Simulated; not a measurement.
# Li: stress in a strained cell

Li is deformed so: equal xx and yy strain of -1 %. What stress and forces result, by LAPW, PAW and all-electron datasets made for the crystal?

Method: DFT PBEsol, scalar-relativistic.

### Step 1. Starting point

The structure is hexagonal, space group P6_3/mmc (No. 194). The conventional cell has a = 3.111 Å, b = 3.111 Å, c = 5.093 Å, α = 90.00°, β = 90.00°, γ = 120.00°. Li (site symmetry -6m2) is surrounded by 12 Li at 3.11 to 3.12 Å.

As a file:

```xyz
2
Lattice="3.1110 0.0000 0.0000 -1.5555 2.6942 0.0000 0.0000 0.0000 5.0930" Properties=species:S:1:pos:R:3 pbc="T T T"
Li    0.0000    1.7961    1.2732
Li    1.5555    0.8981    3.8197
```

Atoms are numbered in the order of the input: Li1, Li2.

### Step 2. After the deformation

Space group P6_3/mmc before, P6_3/mmc after.

### Step 3. Full-potential LAPW

The input, input.yaml:

```yaml
crystal:
  lattice:
    - [3.0798921301, 0.0, 0.0]
    - [-1.539946065, 2.6672648256, 0.0]
    - [0.0, 0.0, 5.093]
  atoms:
    - { symbol: Li, position: [0.3333333333, 0.6666666667, 0.25] }
    - { symbol: Li, position: [0.6666666667, 0.3333333333, 0.75] }
kpoints:
  mp_grid: { grid: [15, 15, 8] }
  band_path:
    path:
      - [0.0, 0.0, 0.0]
      - [0.5, 0.0, 0.0]
      - [0.3333333333, 0.3333333333, 0.0]
      - [0.0, 0.0, 0.0]
      - [0.0, 0.0, 0.5]
      - [0.5, 0.0, 0.5]
      - [0.3333333333, 0.3333333333, 0.5]
      - [0.0, 0.0, 0.5]
      - [0.5, 0.0, 0.5]
    npoints: 5
scf:
  occupations: { method: fermi_dirac, width: 0.03 }
hamiltonian:
  xc: pbesol
  pseudopotentials: { kind: all_electron, lapw: { basis_error: 0.00025 } }
output:
  forces: true
  stress: true
  eigenvalues: true
```

The run is started by

```console
> dft run input.yaml --threads 1 --pin off --max-ram 3072MiB --backend cpu --events-out ev --progress --plain --runs-dir out
```

The program printed, cut to the lines that bear on the results:

```text
LAPW: plane waves up to 4.727 Å⁻¹, error target 2.5e-4 eV per atom; small_component_spin mean_spin; Li in spheres of 1.540 Å, 3 of its electrons in bands, Dirac shells []
[...]
Pseudopotentials: kind: all_electron
Pseudopotential: Li, LAPW, valence charge 3, Koelling and Harmon's equation, gaussian nucleus
Functional definition: PBEsol
[...]
Crystal: 2 atoms, lattice volume = 41.838 Å³
Basis set: ecut = 85.13813101015863 eV, 73 PW (Γ), exchange–correlation at level 2
Bands: 7, of which v1, the nominal top of the filled ones, is band 3 counted from 1 (2 counted from 0)
Symmetry: 24 space group operations
Space group: P63/mmc (ITA 194), of the structure as read, at distance tolerance 3.5e-5 Å
k-points: 135 of 1800
[...]
SCF iter   1: F=—  HF=-406.001748 eV  |F-HF|=—  |Δ(HF+E_count)|=         —  Δρ=1.63e-3  dr2=1.24e-3  ethr=2.08e-5  ⟨swp⟩=4.5  Hψ=8599  notcnv=0
[...]
SCF iter   4: F=-405.999457 eV  HF=-405.999457 eV  |F-HF|=9.26e-9  |Δ(HF+E_count)|=   3.00e-6  Δρ=5.78e-6  dr2=1.94e-8  ethr=2.37e-7  ⟨swp⟩=2.0  Hψ=3212  notcnv=0
[...]
NSCF: frozen V_eff on 41 k-points
SCF converged after 4 iterations
Free energy (F): -405.999457 eV
[...]
E sigma→0 (E₀):  -405.997807 eV
Entropy (-TS):   -0.003301 eV (-1.650 meV/atom)
Fermi energy:    0.821589 eV
[...]
--- Forces (eV/Å), atoms counted from 1 ---
  atom   1  Li     0.00000000    -0.00000000     0.00000000
  atom   2  Li    -0.00000000     0.00000000     0.00000000
[...]
--- Stress (GPa, compression-positive) ---
       -0.369731      -0.000000       0.000000
       -0.000000      -0.369731       0.000000
        0.000000       0.000000      -0.616174
  P = ⅓ Tr σ = -0.4519 GPa (-4.519 kbar)
--- Band table (eV; the first three rows and the last of 135) ---
  k-point 0: bands = ["-45.1992", "-45.1833", "-2.7105", "0.7445", "3.5294", "13.1864", "13.1864"]
[...]
```

It took 3.6 s on 1 thread of Arm Neoverse V1, shared host; peak memory 0.22 GiB.

Result: pressure -0.45 GPa; no gap.

### Step 4. PAW with frozen cores

The input, input.yaml:

```yaml
crystal:
  lattice:
    - [3.0798921301, 0.0, 0.0]
    - [-1.539946065, 2.6672648256, 0.0]
    - [0.0, 0.0, 5.093]
  atoms:
    - { symbol: Li, position: [0.3333333333, 0.6666666667, 0.25] }
    - { symbol: Li, position: [0.6666666667, 0.3333333333, 0.75] }
kpoints:
  mp_grid: { grid: [15, 15, 8] }
scf:
  occupations: { method: fermi_dirac, width: 0.03 }
hamiltonian:
  xc: pbesol
  pseudopotentials: { kind: paw }
output:
  forces: true
  stress: true
  eigenvalues: true
  efg: { contact_densities: true }
  write_density: true
  write_potential: true
  elf: true
  volumetric_format: npy
```

The run is started by

```console
> dft run input.yaml --threads 1 --pin off --max-ram 3072MiB --backend cpu --events-out ev --progress --plain --runs-dir out
```

The program printed, cut to the lines that bear on the results:

```text
[...]
Pseudopotentials: kind: paw
Pseudopotential: Li, paw, valence charge 3, recommended cutoff 420 eV (normal)
[... 1 set-up line as earlier in the session ...]
[...]
Crystal: 2 atoms, lattice volume = 41.838 Å³
Basis set: ecut = 420 eV, 809 PW (Γ), exchange–correlation on 48×48×72 points (8 copies of the dense FFT grid, shifted against one another)
Bands: 7, of which v1, the nominal top of the filled ones, is band 3 counted from 1 (2 counted from 0)
[... 2 set-up lines as earlier in the session ...]
k-points: 135 of 1800
[...]
SCF iter   1: F=—  HF=-405.997663 eV  |F-HF|=—  |Δ(HF+E_count)|=         —  Δρ=1.48e-3  dr2=3.20e-4  ethr=1.77e-3  ⟨swp⟩=4.0  Hψ=6419  notcnv=0
[...]
Entropy (-TS):   -0.003301 eV (-1.650 meV/atom)
Fermi energy:    0.932655 eV
[...]
--- Forces (eV/Å), atoms counted from 1 ---
  atom   1  Li     0.00000000    -0.00000000     0.00000000
  atom   2  Li    -0.00000000     0.00000000     0.00000000
[...]
--- Stress (GPa, compression-positive) ---
       -0.368921      -0.000000       0.000000
       -0.000000      -0.368921       0.000000
        0.000000       0.000000      -0.615263
  P = ⅓ Tr σ = -0.4510 GPa (-4.510 kbar)
--- PAW observables at the nuclei: V_zz in 10²¹ V/m², potentials from the cell's mean, atoms counted from 1 ---
  atom   1  Li V_zz =    -0.004886   η = 0.0000   by run symmetry: allowed
            electrostatic potential = -160.742511 V   contact ρ = 93.261924 e/Å³
  atom   2  Li V_zz =    -0.004886   η = 0.0000   by run symmetry: allowed
            electrostatic potential = -160.742511 V   contact ρ = 93.261924 e/Å³
--- Band table (eV; the first three rows and the last of 135) ---
  k-point 0: bands = ["-45.0690", "-45.0531", "-2.6007", "0.8555", "3.6419", "13.2952", "13.2952"]
[...]
```

Wall time 3.1 s (1 thread of Arm Neoverse V1, shared host); peak memory 0.31 GiB.

In short: pressure -0.45 GPa; no gap.

Density in a lattice plane of the grid's cell (edges 3.08 and 5.09 Å, at 0.333 of the third edge), which holds Li.

Ten even steps from '0' (0.05 e/Å³) to '9' (7.48 e/Å³):
```
00000000000000
00000000000000
00000000010000
00000000365200
00000001598300
00000000365200
00000000010000
00000000000000
00000000000000
00000000000000
00000000000000
00000000000000
00000000000000
00000000000000
00000000000000
00000000000000
00000000000000
00000000000000
00000000000000
00000000000000
```
Columns run along the first of these edges and rows up along the second, over one cell in 14 and 20 even steps from the bottom left corner. Atoms in the plane (fractional): Li at (0.67, 0.75).

ELF in the same plane.

Values, 12 rows by 8 columns:
```
0.49 0.63 0.61 0.37 0.07 0.04 0.04 0.14
0.19 0.56 0.49 0.07 0.10 0.71 0.56 0.03
0.09 0.52 0.42 0.04 0.52 0.99 0.99 0.11
0.19 0.56 0.50 0.07 0.10 0.71 0.56 0.03
0.49 0.63 0.61 0.37 0.07 0.04 0.04 0.14
0.61 0.63 0.62 0.60 0.52 0.44 0.46 0.55
0.49 0.39 0.41 0.52 0.60 0.63 0.62 0.59
0.19 0.08 0.10 0.29 0.53 0.62 0.61 0.48
0.09 0.03 0.04 0.18 0.48 0.60 0.59 0.40
0.19 0.08 0.10 0.29 0.53 0.62 0.61 0.48
0.49 0.38 0.41 0.52 0.60 0.63 0.62 0.59
0.61 0.63 0.62 0.60 0.52 0.44 0.46 0.55
```
Columns run along the first of these edges and rows up along the second, over one cell in 8 and 12 even steps from the bottom left corner. Atoms in the plane (fractional): Li at (0.67, 0.75).

Both are smooth fields of the valence electrons: close to the nuclei they are not physical.

The highest ELF values outside the cores: 0.70 between the atoms, 2.2 Å from Li; 0.63 beside Li, off the lines to its neighbours, 1.7 Å from Li.

### Step 5. All-electron PAW on datasets made for the crystal

Changes to input.yaml since step 4:

```diff
@@ -14,3 +14,3 @@
   xc: pbesol
-  pseudopotentials: { kind: paw }
+  pseudopotentials: { kind: all_electron, datasets: crystal }
 output:
@@ -20,5 +20 @@
   efg: { contact_densities: true }
-  write_density: true
-  write_potential: true
-  elf: true
-  volumetric_format: npy
```

The run is started by

```console
> dft run input.yaml --threads 1 --pin off --max-ram 3072MiB --backend cpu --events-out ev --progress --plain --runs-dir out
```

The program printed, cut to the lines that bear on the results:

```text
[...]
[... 1 set-up line as earlier in the session ...]
Pseudopotential: Li, paw, valence charge 1, recommended cutoff 100 eV (normal), Koelling and Harmon's equation, gaussian nucleus
[... 1 set-up line as earlier in the session ...]
[...]
Crystal: 2 atoms, lattice volume = 41.838 Å³
Basis set: ecut = 100 eV, 99 PW (Γ), exchange–correlation on 24×24×36 points (8 copies of the dense FFT grid, shifted against one another)
Bands: 5, of which v1, the nominal top of the filled ones, is band 1 counted from 1 (0 counted from 0)
[... 2 set-up lines as earlier in the session ...]
k-points: 135 of 1800
[...]
SCF iter   1: F=—  HF=-405.960929 eV  |F-HF|=—  |Δ(HF+E_count)|=         —  Δρ=2.83e-3  dr2=4.33e-3  ethr=2.13e-4  ⟨swp⟩=4.3  Hψ=5148  notcnv=0
[...]
Fermi energy:    0.821604 eV
[...]
  The terms above E_closure are by the made datasets' own strengths, without shells solved beside the bands.
--- Forces (eV/Å), atoms counted from 1 ---
  atom   1  Li     0.00000000    -0.00000000     0.00000000
  atom   2  Li    -0.00000000     0.00000000     0.00000000
[...]
--- Stress (GPa, compression-positive) ---
       -0.370329      -0.000000       0.000000
       -0.000000      -0.370329       0.000000
        0.000000       0.000000      -0.616807
  P = ⅓ Tr σ = -0.4525 GPa (-4.525 kbar)
--- PAW observables at the nuclei: V_zz in 10²¹ V/m², potentials from the cell's mean, atoms counted from 1 ---
  atom   1  Li V_zz =    -0.004304   η = 0.0000   by run symmetry: allowed
            electrostatic potential = -160.518445 V   contact ρ = 93.267820 e/Å³
  atom   2  Li V_zz =    -0.004304   η = 0.0000   by run symmetry: allowed
            electrostatic potential = -160.518445 V   contact ρ = 93.267820 e/Å³
--- Band table (eV; the first three rows and the last of 135) ---
  k-point 0: bands = ["-2.7105", "0.7446", "3.5294"]
[...]
```

Wall time 2.2 s (1 thread of Arm Neoverse V1, shared host); peak memory 0.25 GiB.

In short: pressure -0.45 GPa; no gap.

### Step 6. Stress and forces compared

Stress (GPa, compression positive):

```tsv
method	xx	yy	zz	yz	xz	xy
LAPW	-0.37	-0.37	-0.62	0.00	0.00	0.00
PAW	-0.37	-0.37	-0.62	0.00	0.00	0.00
crystal datasets	-0.37	-0.37	-0.62	0.00	0.00	0.00
```

| method | pressure (GPa) | Vzz Li1 (10²¹ V/m²) | SCF cycles, all passes |
| --- | --- | --- | --- |
| LAPW | -0.45 | – | 4 |
| PAW | -0.45 | 0.00 | 6 |
| crystal datasets | -0.45 | 0.00 | 5 |

### Step 7. What came out

| quantity | value |
| --- | --- |
| pressure | LAPW -0.45, PAW -0.45, crystal datasets -0.45 GPa |
| largest shear or deviatoric stress (LAPW) | 0.16 GPa |

**Reading.** The largest part of the stress beyond the pressure is 0.16 GPa in size, in the zz component; the atoms are carried along and not relaxed. No run of the undeformed cell stands beside it, so the pressure holds what the given cell had before the change. PAW: stress within 0.01 GPa of LAPW. Crystal datasets: stress within 0.01 GPa of LAPW.
